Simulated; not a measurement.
**C₄H₁₂AlN: reading failed and doubtful runs**

Aim: try 3 inputs for C₄H₁₂AlN as typed, read how each ends, and find what has to change.

The runs use an electronic-structure code, Gaussian basis; the settings change from run to run.

1 further run of the same task is left out (it didn't finish). Runs told in other sessions of the task aren't counted.

### 1 The molecule

The geometry comes from an earlier relaxation with PBE0-D4 in a triple-zeta def2 set; it is a stationary point, not always the lowest conformer.

18 atoms, charge 0, spin multiplicity 1.

Atoms are counted from 1 here; the program's logs count them from 0.

Bond lengths: C1–C2 1.529 Å, C1–H7 1.093 Å, C1–H8 1.092 Å, C1–H9 1.094 Å, C2–C3 1.529 Å, C2–C4 1.521 Å, C2–N5 1.458 Å, C3–H10 1.092 Å, C3–H11 1.093 Å, C3–H12 1.094 Å, C4–H13 1.093 Å, C4–H14 1.092 Å, C4–H15 1.093 Å, N5–Al6 1.771 Å, N5–H16 1.013 Å, Al6–H17 1.585 Å, Al6–H18 1.582 Å. Angles: C2–C1–H7 111.3°, C2–C1–H8 110.4°, C2–C1–H9 110.6°, H7–C1–H8 108.6°, H7–C1–H9 107.9°, H8–C1–H9 108.0°, C1–C2–C3 109.3°, C1–C2–C4 109.4°, C1–C2–N5 109.5°, C3–C2–C4 109.4°, C3–C2–N5 109.5°, C4–C2–N5 109.5°, C2–C3–H10 110.4°, C2–C3–H11 111.3°, C2–C3–H12 110.6°, H10–C3–H11 108.6°, H10–C3–H12 108.0°, H11–C3–H12 107.9° and more.

### 2 Try 1

in.yaml

```yaml
crystal:
  periodic: [false, false, false]
  atoms:
    - {symbol: C, position_ang: [-0.261314, -1.719813, 0.191650]}
    - {symbol: C, position_ang: [0.199252, -0.286074, -0.071816]}
    - {symbol: C, position_ang: [1.726709, -0.245995, -0.120786]}
    - {symbol: C, position_ang: [-0.362730, 0.189770, -1.402710]}
    - {symbol: N, position_ang: [-0.277433, 0.583219, 0.996666]}
    - {symbol: Al, position_ang: [-1.324747, 2.009296, 1.077826]}
    - {symbol: H, position_ang: [0.097750, -2.400492, -0.584844]}
    - {symbol: H, position_ang: [-1.351992, -1.769623, 0.220790]}
    - {symbol: H, position_ang: [0.119912, -2.076010, 1.153022]}
    - {symbol: H, position_ang: [2.074372, 0.770522, -0.317562]}
    - {symbol: H, position_ang: [2.115680, -0.904437, -0.902041]}
    - {symbol: H, position_ang: [2.151024, -0.570380, 0.833774]}
    - {symbol: H, position_ang: [-0.045756, 1.212874, -1.621043]}
    - {symbol: H, position_ang: [-0.013664, -0.452924, -2.213488]}
    - {symbol: H, position_ang: [-1.455607, 0.167616, -1.399506]}
    - {symbol: H, position_ang: [0.092236, 0.274864, 1.887993]}
    - {symbol: H, position_ang: [-1.528470, 2.594405, 2.536877]}
    - {symbol: H, position_ang: [-1.992622, 2.634383, -0.213004]}
basis:
  gaussian: {orbitals: def2-mTZVP}
hamiltonian: {xc: {name: HF}}
correlation: {method: mp2, frozen_orbitals: {C: 9}}
output: {forces: true}
```

Run with:

```console
$ dft run in.yaml --threads 4 --pin off --events-out ev --progress --plain --max-ram 11315MiB
```

Log:

```text
Functional definition: HF
  name "HF"
  cite "Fock, Z. Phys. 61, 126 (1930) doi:10.1007/BF01340294"
  parent pbe
  exchange = exact_x
  correlation = 0
Error: "frozen_orbitals" has no count for N
```

Wall time 0.05 s (4 threads of Arm Neoverse V1, shared host).

What is wrong: Refused before any calculation. Frozen orbitals are typed for one element alone, and the program wants a count for each. To mend it, leave frozen_orbitals out, or give every element a count that its core really has.

### 3 Try 2

in.yaml

```yaml
crystal:
  periodic: [false, false, false]
  atoms:
    - {symbol: C, position_ang: [-0.493812, -3.249978, 0.362166]}
    - {symbol: C, position_ang: [0.376532, -0.540601, -0.135714]}
    - {symbol: C, position_ang: [3.263008, -0.464864, -0.228252]}
    - {symbol: C, position_ang: [-0.685461, 0.358613, -2.650739]}
    - {symbol: N, position_ang: [-0.524273, 1.102124, 1.883427]}
    - {symbol: Al, position_ang: [-2.503410, 3.797020, 2.036797]}
    - {symbol: H, position_ang: [0.184721, -4.536274, -1.105195]}
    - {symbol: H, position_ang: [-2.554896, -3.344105, 0.417233]}
    - {symbol: H, position_ang: [0.226601, -3.923091, 2.178897]}
    - {symbol: H, position_ang: [3.919997, 1.456076, -0.600105]}
    - {symbol: H, position_ang: [3.998057, -1.709139, -1.704611]}
    - {symbol: H, position_ang: [4.064849, -1.077863, 1.575606]}
    - {symbol: H, position_ang: [-0.086466, 2.292001, -3.063328]}
    - {symbol: H, position_ang: [-0.025821, -0.855903, -4.182887]}
    - {symbol: H, position_ang: [-2.750699, 0.316749, -2.644684]}
    - {symbol: H, position_ang: [0.174300, 0.519418, 3.567790]}
    - {symbol: H, position_ang: [-2.888391, 4.902716, 4.794005]}
    - {symbol: H, position_ang: [-3.765512, 4.978263, -0.402519]}
basis:
  gaussian: {orbitals: def2-TZVP}
total_charge: 1
magnetization: {spin_polarized: true, initial_magnetization: 1}
hamiltonian: {xc: {name: PBE0}}
output: {forces: true}
```

Launched as before.

Log:

```text
Functional definition: PBE0
  name "PBE0"
  cite "Adamo & Barone, J. Chem. Phys. 110, 6158 (1999) doi:10.1063/1.478522"
  cite "Perdew, Burke & Ernzerhof, Phys. Rev. Lett. 77, 3865 (1996) doi:10.1103/PhysRevLett.77.3865"
  parent pbe
  parameter a = 0.25
  parameter kappa = 0.804
  parameter beta = 0.06672455060314922
  exchange = (1 - a)*pbe_x(kappa = kappa, mu = beta*pi^2/3) + a*exact_x
  correlation = pbe_c(beta = beta)
1682 factors; their error is unknown
mean field evaluation 1: about -12283.9008 eV, gradient 8.9e1 eV
mean field evaluation 2: about -11615.1410 eV, gradient 1.6e2 eV
mean field evaluation 4: about -12225.6379 eV, gradient 1.1e2 eV
mean field evaluation 8: about -12350.3007 eV, gradient 6.2e0 eV
mean field evaluation 16: about -12355.1693 eV, gradient 6.0e0 eV
mean field evaluation 32: about -12350.5001 eV, gradient 2.1e1 eV
mean field evaluation 64: about -12356.0827 eV, gradient 5.7e-1 eV
mean field evaluation 96: about -12356.1418 eV, gradient 1.0e-6 eV
mean field evaluation 128: about -12355.6058 eV, gradient 3.6e0 eV
mean field evaluation 160: about -12354.7843 eV, gradient 7.8e-3 eV
Error: SIGTERM received: run cancelled behind 163 evaluations of the mean field
```

Run time: 91 s. Hardware: 4 threads of Arm Neoverse V1, shared host.

What is wrong: The run hit its time limit. The coordinates are in bohr but typed as ångström. The shortest distance is 1.91 Å (N5–H16), against 1.01 Å in the relaxed molecule. It also asks for charge 1 and multiplicity 2, another species or state than the molecule above. Cure: take the coordinates from the file in ångström, and set charge and spin to those of the species named.

### 4 Try 3

in.yaml

```yaml
crystal:
  periodic: [false, false, false]
  atoms:
    - {symbol: C, position_ang: [-0.256545, -1.776062, 0.128146]}
    - {symbol: C, position_ang: [0.320113, -0.468499, -0.212078]}
    - {symbol: C, position_ang: [1.837663, -0.127535, -0.054476]}
    - {symbol: C, position_ang: [-0.286089, 0.238107, -1.371649]}
    - {symbol: N, position_ang: [-0.296684, 0.705376, 0.937800]}
    - {symbol: Al, position_ang: [-1.329343, 2.060931, 1.193298]}
    - {symbol: H, position_ang: [0.111341, -2.409685, -0.550940]}
    - {symbol: H, position_ang: [-1.432841, -1.815487, 0.136450]}
    - {symbol: H, position_ang: [0.134091, -2.137821, 1.156595]}
    - {symbol: H, position_ang: [2.003885, 0.742137, -0.217688]}
    - {symbol: H, position_ang: [2.004733, -1.141522, -0.936602]}
    - {symbol: H, position_ang: [2.166677, -0.592672, 0.769122]}
    - {symbol: H, position_ang: [-0.085666, 1.261339, -1.660663]}
    - {symbol: H, position_ang: [-0.161540, -0.351644, -2.242938]}
    - {symbol: H, position_ang: [-1.391602, 0.236287, -1.362914]}
    - {symbol: H, position_ang: [0.083642, 0.290429, 1.977719]}
    - {symbol: H, position_ang: [-1.612999, 2.713171, 2.520413]}
    - {symbol: H, position_ang: [-2.113521, 2.742696, -0.259706]}
basis:
  gaussian: {orbitals: aug-cc-pVTZ, fitting: {mean_field: cc-pVTZ-jkfit}, final_grid: {core_spheres: 20, valence_spheres: 16, degree: 47}}
magnetization: {spin_polarized: true, initial_magnetization: 0}
hamiltonian: {xc: {name: wB97X}, pseudopotentials: {relativity: none}}
accuracy: high
relax: {f_tol: 0.001, max_steps: 1}
output: {forces: true}
```

Same command.

Log:

```text
Functional definition: wB97X
  name "wB97X"
  cite "Chai & Head-Gordon, J. Chem. Phys. 128, 084106 (2008) doi:10.1063/1.2834918"
  cite "Becke, J. Chem. Phys. 107, 8554 (1997) doi:10.1063/1.475007"
  parameter omega = 0.3/bohr
  parameter cx = 0.157706
  parameter cx1 = 0.726479
  parameter cx2 = 1.04760
  parameter cx3 = -5.70635
  parameter cx4 = 13.2794
  parameter css1 = -4.33879
  parameter css2 = 18.2308
  parameter css3 = -31.7430
  parameter css4 = 17.2901
  parameter cos1 = 2.37031
  parameter cos2 = -11.3995
  parameter cos3 = 6.58405
  parameter cos4 = -3.78132
  # The coefficients of nought are those of the uniform gas.
  exchange = spin_sum(e_x_unif_sr(omega)*poly(b97_u_x, 1 - cx, cx1, cx2, cx3, cx4)) + cx*exact_x_sr(omega)
      + exact_x_lr(omega)
  correlation = spin_sum(e_c_pw_same_spin*poly(b97_u_same, 1, css1, css2, css3, css4))
      + integral(e_c_pw_opposite_spin*poly(b97_u_opposite, 1, cos1, cos2, cos3, cos4))
876 factors; integrals over basis functions are off by at most 7.6e-1 eV
876 factors; integrals over basis functions are off by at most 2.0e-2 eV
mean field evaluation 1: about -12414.9868 eV, gradient 5.3e1 eV
mean field evaluation 2: about -12410.5368 eV, gradient 6.1e1 eV
mean field evaluation 4: about -12427.4156 eV, gradient 2.7e0 eV
mean field evaluation 8: about -12427.4668 eV, gradient 5.0e-2 eV
mean field evaluation 16: about -12427.4669 eV, gradient 8.7e-5 eV
mean field -12427.46687664 eV, -456.7009840771 hartree, gradient 4.4e-8 eV, S^2 0.000000; 0 other end points of the search recorded, 0 dependent functions left out
the calculation of the forces begins
reference -12427.46686872 eV, -456.7009837859 hartree; 28, 28 occupied and 528, 528 virtual orbitals, 876 factors
relax step   1: F+E_penalty+E_count = -12427.46687664 eV  Δ(F+E_penalty+E_count) = +0.000e0 eV  max|allowed force component| = 1.534e1 eV/Å  Δτ_max = 0.0000 Å  (43 SCF iters, accepted)
Error: geometry relaxation did not converge after 1 steps: max|allowed force component| = 1.53e1 eV/Å (threshold 1.0e-3). Raise `relax.max_steps` over both its present limit and 1, loosen `relax.f_tol`, or start from a geometry closer to equilibrium. Where this run's directory can be resumed (`checkpoint.write`), a resume goes on for up to `relax.max_steps` more
```

Run time: 71 s. Hardware: 4 threads of Arm Neoverse V1, shared host; peak memory 4.1 GiB.

What is wrong: It stopped unconverged. The relaxation is allowed too few steps for its threshold. The start was also shaken off the relaxed geometry, so there is far to go. Cure: raise relax.max_steps.

### 5 How the tries ended

```tsv
try	level	ended	cause	time
1	MP2/def2-mTZVP	refused	frozen orbitals are typed for one element alone, and the program wants a count for each	0.05 s
2	PBE0/def2-TZVP	timeout	the coordinates are in bohr but typed as ångström	91 s
3	wB97X/aug-cc-pVTZ	not converged	the relaxation is allowed too few steps for its threshold	71 s
```

1 refused, 1 timeout, 1 not converged. A refusal costs next to no computing time.
